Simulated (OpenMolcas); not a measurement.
# Pt⁵⁺ among point charges: CASSCF and CASPT2 levels and susceptibility, part 2 of 2

How does a field of 6 point charges split the states of Pt⁵⁺, and what χT follows?

OpenMolcas 26.06; ANO-RCC-VDZP, DKH2, active space 5 electrons in 5 orbitals (5d), orbitals: per spin and parity. Surroundings: 6 point charges of -1.5 e arranged as a trigonal prism (D3h), 1.79 Å from the ion, with a polar angle of 60.9° against the regular 49.1°. The steps go on from the part before.

**7. CASPT2: IPEA 0.25, imaginary shift 0.1 (closed shells correlated: 4f 5s 5p)**

a.inp reads:

```
>>> COPY JOB001 $Project.JobIph
&CASPT2
Multistate=1 1
Frozen=23
IPEA=0.25
Imaginary=0.1
MaxIter=60
WThr=0.0 0.3 0.05
PrWF=0.5
NoMix
>>> COPY JOB002 $Project.JobIph
&CASPT2
Multistate=24 1 2 3 4 5 6 7 8 9 10 11 12 13 14 15 16 17 18 19 20 21 22
23 24
NoMult
Frozen=23
IPEA=0.25
Imaginary=0.1
MaxIter=60
WThr=0.0 0.3 0.05
PrWF=0.5
NoMix
>>> COPY JOB003 $Project.JobIph
&CASPT2
Multistate=75 1 2 3 4 5 6 7 8 9 10 11 12 13 14 15 16 17 18 19 20 21 22
23 24 25 26 27 28 29 30 31 32 33 34 35 36 37 38 39 40 41 42 43 44 45 46
47 48 49 50 51 52 53 54 55 56 57 58 59 60 61 62 63 64 65 66 67 68 69 70
71 72 73 74 75
NoMult
Frozen=23
IPEA=0.25
Imaginary=0.1
MaxIter=60
WThr=0.0 0.3 0.05
PrWF=0.5
NoMix
```

Command:

```sh
OMP_NUM_THREADS=1 MOLCAS_MEM=1689 MOLCAS_PROJECT=a pymolcas a.inp > a.log
```

What it wrote:

```text
Orbital specifications:
      -----------------------

      Symmetry species                           1
                                                 a
      Frozen orbitals                           23
      Inactive orbitals                         11
      Active orbitals                            5
      Secondary orbitals                        20
      Deleted orbitals                           0
      Number of basis functions                 59
Type of calculation                        SS-CASPT2
      Fock operator                              state-specific
      IPEA shift                                 0.25
      Real shift                                 0.00
      Imaginary shift                            0.10
      The input orbitals will be transformed to quasi-canonical
Reference energy:      -18403.6283625066
      E2 (Non-variational):      -0.2284867952
      Shift correction:          -0.0000752224
      E2 (Variational):          -0.2285620176
      Total energy:          -18403.8569245243
      Residual norm:              0.0000000993
      Reference weight:           0.96208
      Contributions to the CASPT2 correlation energy
      Active & Virtual Only:         -0.0373216436
      One Inactive Excited:          -0.1036424853
      Two Inactive Excited:          -0.0875226664
::    CASPT2 Root  1     Total energy: -18403.85692452
Orbital specifications:
      -----------------------

      Symmetry species                           1
                                                 a
      Frozen orbitals                           23
      Inactive orbitals                         11
      Active orbitals                            5
      Secondary orbitals                        20
      Deleted orbitals                           0
      Number of basis functions                 59
Type of calculation                        SS-CASPT2
      Fock operator                              state-specific
      IPEA shift                                 0.25
      Real shift                                 0.00
      Imaginary shift                            0.10
      The input orbitals will be transformed to quasi-canonical
Reference energy:      -18403.5100373954
      E2 (Non-variational):      -0.2366237629
      Shift correction:          -0.0000858241
      E2 (Variational):          -0.2367095870
      Total energy:          -18403.7467469824
      Residual norm:              0.0000008424
      Reference weight:           0.96019
      Contributions to the CASPT2 correlation energy
      Active & Virtual Only:         -0.0424832433
      One Inactive Excited:          -0.1030933288
      Two Inactive Excited:          -0.0910471907
Reference energy:      -18403.5100373456
      E2 (Non-variational):      -0.2366237982
      Shift correction:          -0.0000858344
      E2 (Variational):          -0.2367096325
      Total energy:          -18403.7467469781
      Residual norm:              0.0000008427
      Reference weight:           0.96019
      Contributions to the CASPT2 correlation energy
      Active & Virtual Only:         -0.0424832887
      One Inactive Excited:          -0.1030933789
      Two Inactive Excited:          -0.0910471306
::    CASPT2 Root  1     Total energy: -18403.74674698
::    CASPT2 Root  2     Total energy: -18403.74674698
::    CASPT2 Root  3     Total energy: -18403.74440727
::    CASPT2 Root  4     Total energy: -18403.74449638
::    CASPT2 Root  5     Total energy: -18403.73211048
::    CASPT2 Root  6     Total energy: -18403.73179095
::    CASPT2 Root  7     Total energy: -18403.73051149
::    CASPT2 Root  8     Total energy: -18403.73059310
::    CASPT2 Root  9     Total energy: -18403.72905558
::    CASPT2 Root 10     Total energy: -18403.71753113
::    CASPT2 Root 11     Total energy: -18403.71752950
::    CASPT2 Root 12     Total energy: -18403.71362522
::    CASPT2 Root 13     Total energy: -18403.71358699
::    CASPT2 Root 14     Total energy: -18403.71378793
::    CASPT2 Root 15     Total energy: -18403.70727795
::    CASPT2 Root 16     Total energy: -18403.68491152
::    CASPT2 Root 17     Total energy: -18403.68491234
::    CASPT2 Root 18     Total energy: -18403.64748438
::    CASPT2 Root 19     Total energy: -18403.64487204
::    CASPT2 Root 20     Total energy: -18403.64469256
::    CASPT2 Root 21     Total energy: -18403.64071273
::    CASPT2 Root 22     Total energy: -18403.64071481
::    CASPT2 Root 23     Total energy: -18403.61895392
::    CASPT2 Root 24     Total energy: -18403.61884431
Orbital specifications:
      -----------------------

      Symmetry species                           1
                                                 a
      Frozen orbitals                           23
      Inactive orbitals                         11
      Active orbitals                            5
      Secondary orbitals                        20
      Deleted orbitals                           0
      Number of basis functions                 59
Type of calculation                        SS-CASPT2
      Fock operator                              state-specific
      IPEA shift                                 0.25
      Real shift                                 0.00
      Imaginary shift                            0.10
      The input orbitals will be transformed to quasi-canonical
Reference energy:      -18403.4510934268
      E2 (Non-variational):      -0.2373255531
      Shift correction:          -0.0000828471
      E2 (Variational):          -0.2374084002
      Total energy:          -18403.6885018271
      Residual norm:              0.0000005181
      Reference weight:           0.96005
      Contributions to the CASPT2 correlation energy
      Active & Virtual Only:         -0.0397413474
      One Inactive Excited:          -0.1106716221
      Two Inactive Excited:          -0.0869125836
Reference energy:      -18403.4510934266
      E2 (Non-variational):      -0.2373256534
      Shift correction:          -0.0000828498
      E2 (Variational):          -0.2374085033
      Total energy:          -18403.6885019299
      Residual norm:              0.0000005181
      Reference weight:           0.96005
      Contributions to the CASPT2 correlation energy
      Active & Virtual Only:         -0.0397414745
      One Inactive Excited:          -0.1106715964
      Two Inactive Excited:          -0.0869125825
::    CASPT2 Root  1     Total energy: -18403.68850183
::    CASPT2 Root  2     Total energy: -18403.68850193
::    CASPT2 Root  3     Total energy: -18403.68200294
::    CASPT2 Root  4     Total energy: -18403.68197278
::    CASPT2 Root  5     Total energy: -18403.68062499
::    CASPT2 Root  6     Total energy: -18403.68038860
::    CASPT2 Root  7     Total energy: -18403.67990885
::    CASPT2 Root  8     Total energy: -18403.67991663
::    CASPT2 Root  9     Total energy: -18403.67961001
::    CASPT2 Root 10     Total energy: -18403.67962753
::    CASPT2 Root 11     Total energy: -18403.67526031
::    CASPT2 Root 12     Total energy: -18403.67127879
::    CASPT2 Root 13     Total energy: -18403.67129119
::    CASPT2 Root 14     Total energy: -18403.67698199
::    CASPT2 Root 15     Total energy: -18403.67698191
::    CASPT2 Root 16     Total energy: -18403.66822585
::    CASPT2 Root 17     Total energy: -18403.66823592
::    CASPT2 Root 18     Total energy: -18403.66565477
::    CASPT2 Root 19     Total energy: -18403.65723976
::    CASPT2 Root 20     Total energy: -18403.65712508
::    CASPT2 Root 21     Total energy: -18403.65515431
::    CASPT2 Root 22     Total energy: -18403.65514527
::    CASPT2 Root 23     Total energy: -18403.65862356
::    CASPT2 Root 24     Total energy: -18403.65290222
::    CASPT2 Root 25     Total energy: -18403.65293168
::    CASPT2 Root 26     Total energy: -18403.64916342
::    CASPT2 Root 27     Total energy: -18403.64916394
::    CASPT2 Root 28     Total energy: -18403.64617651
::    CASPT2 Root 29     Total energy: -18403.64601324
::    CASPT2 Root 30     Total energy: -18403.64221834
```

This run: 21 s of run time, 1 thread, shared host.

SS-CASPT2: lowest energy less the reference's lowest, -0.2286 hartree; reference weights 0.952 to 0.962.

States without spin-orbit coupling:

```csv
state,degeneracy,E (cm-1),free-ion L (%)
6A1,1,0,S (100)
4E,2,24181,G (67)
4E,2,24685,G (75)
4A2,1,27394,G (97)
4A1,1,27464,G (97)
4E,2,27735,G (100)
4A1,1,28064,G (99)
4E,2,30593,D (48)
4A2,1,31415,P (100)
4E,2,31455,D (73)
4A1,1,32844,D (99)
2E,2,36964,I (78)
4E,2,37752,P (48)
2E,2,38394,I (82)
2A1,1,38693,I (80)
2A2,1,38745,I (81)
2E,2,38850,I (82)
2E,2,38914,I (79)
2E,2,39493,D (53)
2A1,1,39871,I (94)
doublet,2,40743,I (100)
2E,2,41413,D (49)
2A2,1,41979,F (75)
2A1,1,43522,D (91)
```

With spin-orbit coupling:

```json
{"E (cm-1)": "0", "Degeneracy": "2", "Label": "E1/2", "2S+1": "6", "g": "1.86 5.62 5.62"}
{"E (cm-1)": "360", "Degeneracy": "2", "Label": "E3/2", "2S+1": "6", "g": "0.00 0.00 5.71"}
{"E (cm-1)": "670", "Degeneracy": "2", "Label": "E1/2", "2S+1": "6", "g": "0.00 0.00 9.57"}
{"E (cm-1)": "15320", "Degeneracy": "2", "Label": "E1/2", "2S+1": "4", "g": "0.27 2.75 2.75"}
{"E (cm-1)": "19920", "Degeneracy": "2", "Label": "E3/2", "2S+1": "4", "g": "0.00 0.00 2.79"}
{"E (cm-1)": "21160", "Degeneracy": "2", "Label": "E1/2", "2S+1": "4", "g": "0.01 0.01 4.98"}
{"E (cm-1)": "23320", "Degeneracy": "2", "Label": "E1/2", "2S+1": "4", "g": "1.33 4.04 4.04"}
{"E (cm-1)": "23540", "Degeneracy": "2", "Label": "E3/2", "2S+1": "4", "g": "0.00 0.00 2.77"}
{"E (cm-1)": "24310", "Degeneracy": "2", "Label": "E1/2", "2S+1": "4", "g": "1.43 1.43 3.18"}
{"E (cm-1)": "25870", "Degeneracy": "2", "Label": "E1/2", "2S+1": "4", "g": "0.40 0.40 4.98"}
{"E (cm-1)": "26440", "Degeneracy": "2", "Label": "E1/2", "2S+1": "4", "g": "0.52 3.50 3.50"}
{"E (cm-1)": "26560", "Degeneracy": "2", "Label": "E3/2", "2S+1": "4", "g": "0.00 0.00 3.47"}
{"E (cm-1)": "26600", "Degeneracy": "2", "Label": "E1/2", "2S+1": "4", "g": "0.40 0.40 7.70"}
{"E (cm-1)": "27510", "Degeneracy": "2", "Label": "E3/2", "2S+1": "4", "g": "0.00 0.00 10.16"}
{"E (cm-1)": "27650", "Degeneracy": "2", "Label": "E1/2", "2S+1": "4", "g": "0.06 0.06 5.74"}
{"E (cm-1)": "28050", "Degeneracy": "2", "Label": "E3/2", "2S+1": "4", "g": "0.00 0.00 3.71"}
{"E (cm-1)": "28560", "Degeneracy": "2", "Label": "E1/2", "2S+1": "4", "g": "0.09 0.09 7.43"}
{"E (cm-1)": "29030", "Degeneracy": "2", "Label": "E1/2", "2S+1": "4", "g": "1.96 2.84 2.84"}
{"E (cm-1)": "29050", "Degeneracy": "2", "Label": "E1/2", "2S+1": "4", "g": "0.00 0.00 5.80"}
{"E (cm-1)": "29230", "Degeneracy": "2", "Label": "E1/2", "2S+1": "4", "g": "0.00 0.00 13.32"}
{"E (cm-1)": "29490", "Degeneracy": "2", "Label": "E3/2", "2S+1": "4", "g": "0.00 0.00 4.92"}
{"E (cm-1)": "30320", "Degeneracy": "2", "Label": "E1/2", "2S+1": "4", "g": "0.05 0.05 0.14"}
{"E (cm-1)": "31030", "Degeneracy": "2", "Label": "E1/2", "2S+1": "4", "g": "0.07 0.07 8.96"}
{"E (cm-1)": "31940", "Degeneracy": "2", "Label": "E3/2", "2S+1": "4", "g": "0.00 0.00 2.92"}
```

Powder χT (cm³ K/mol): 2.10 at 2 K, 2.12 at 5 K, 2.16 at 10 K, 2.22 at 20 K, 2.43 at 50 K, 2.77 at 100 K, 3.05 at 150 K, 3.26 at 200 K, 3.42 at 250 K, 3.53 at 300 K.

**8. The methods side by side**

A. CASSCF
B. SS-CASPT2, IPEA 0.25, imaginary shift 0.1 (closed shells correlated: 4f 5s 5p)

| method | ground state | first gap with spin-orbit (cm-1) | χT at 300 K |
| --- | --- | --- | --- |
| A | 6A1 | 248.6 | 3.79 |
| B | 6A1 | 358.6 | 3.53 |

**9. Summary of results**

The summary covers parts 1 to 2.

```
                 quantity                                                                           value
                   method  SS-CASPT2, IPEA 0.25, imaginary shift 0.1 (closed shells correlated: 4f 5s 5p)
   spin-free ground state                                                 6A1, 1-fold in its orbital part
             lowest level                                               2-fold E1/2, g = 1.86, 5.62, 5.62
               next level                                                                      358.6 cm⁻¹
              χT at 300 K                                                                  3.53 cm³ K/mol
effective moment at 300 K                                                                         5.31 μB
```

Cost by method:

| method | time of its own steps | time with the reference |
| --- | --- | --- |
| A. CASSCF | 28 s | 28 s |
| B. SS-CASPT2, IPEA 0.25, imaginary shift 0.1, +4f 5s 5p | 21 s | 48 s |

Times are of one thread on a shared host.

What this shows: The spin-free ground state (6A1) comes to 100 % from free-ion S terms and keeps the highest spin of the shell. χT at 300 K is 3.53, against 4.39 cm³ K/mol for the spin alone, so spin-orbit coupling lowers it. An active space of the d shell alone favours high spin; real ions in strong fields can be low spin. CASPT2 does not keep the components of a term degenerate, and the means are used. The field of point charges can differ much from that of real complexes. With metal d orbitals alone active, the gaps between spin states are rough; where two lie within a few thousand cm-1, their order is open. Point charges carry no covalency, so the field is a model and not that of real ligands.

Of two timed runs behind this, the shorter took 21 s of wall time and the longer 28 s, on one thread (processor not recorded).
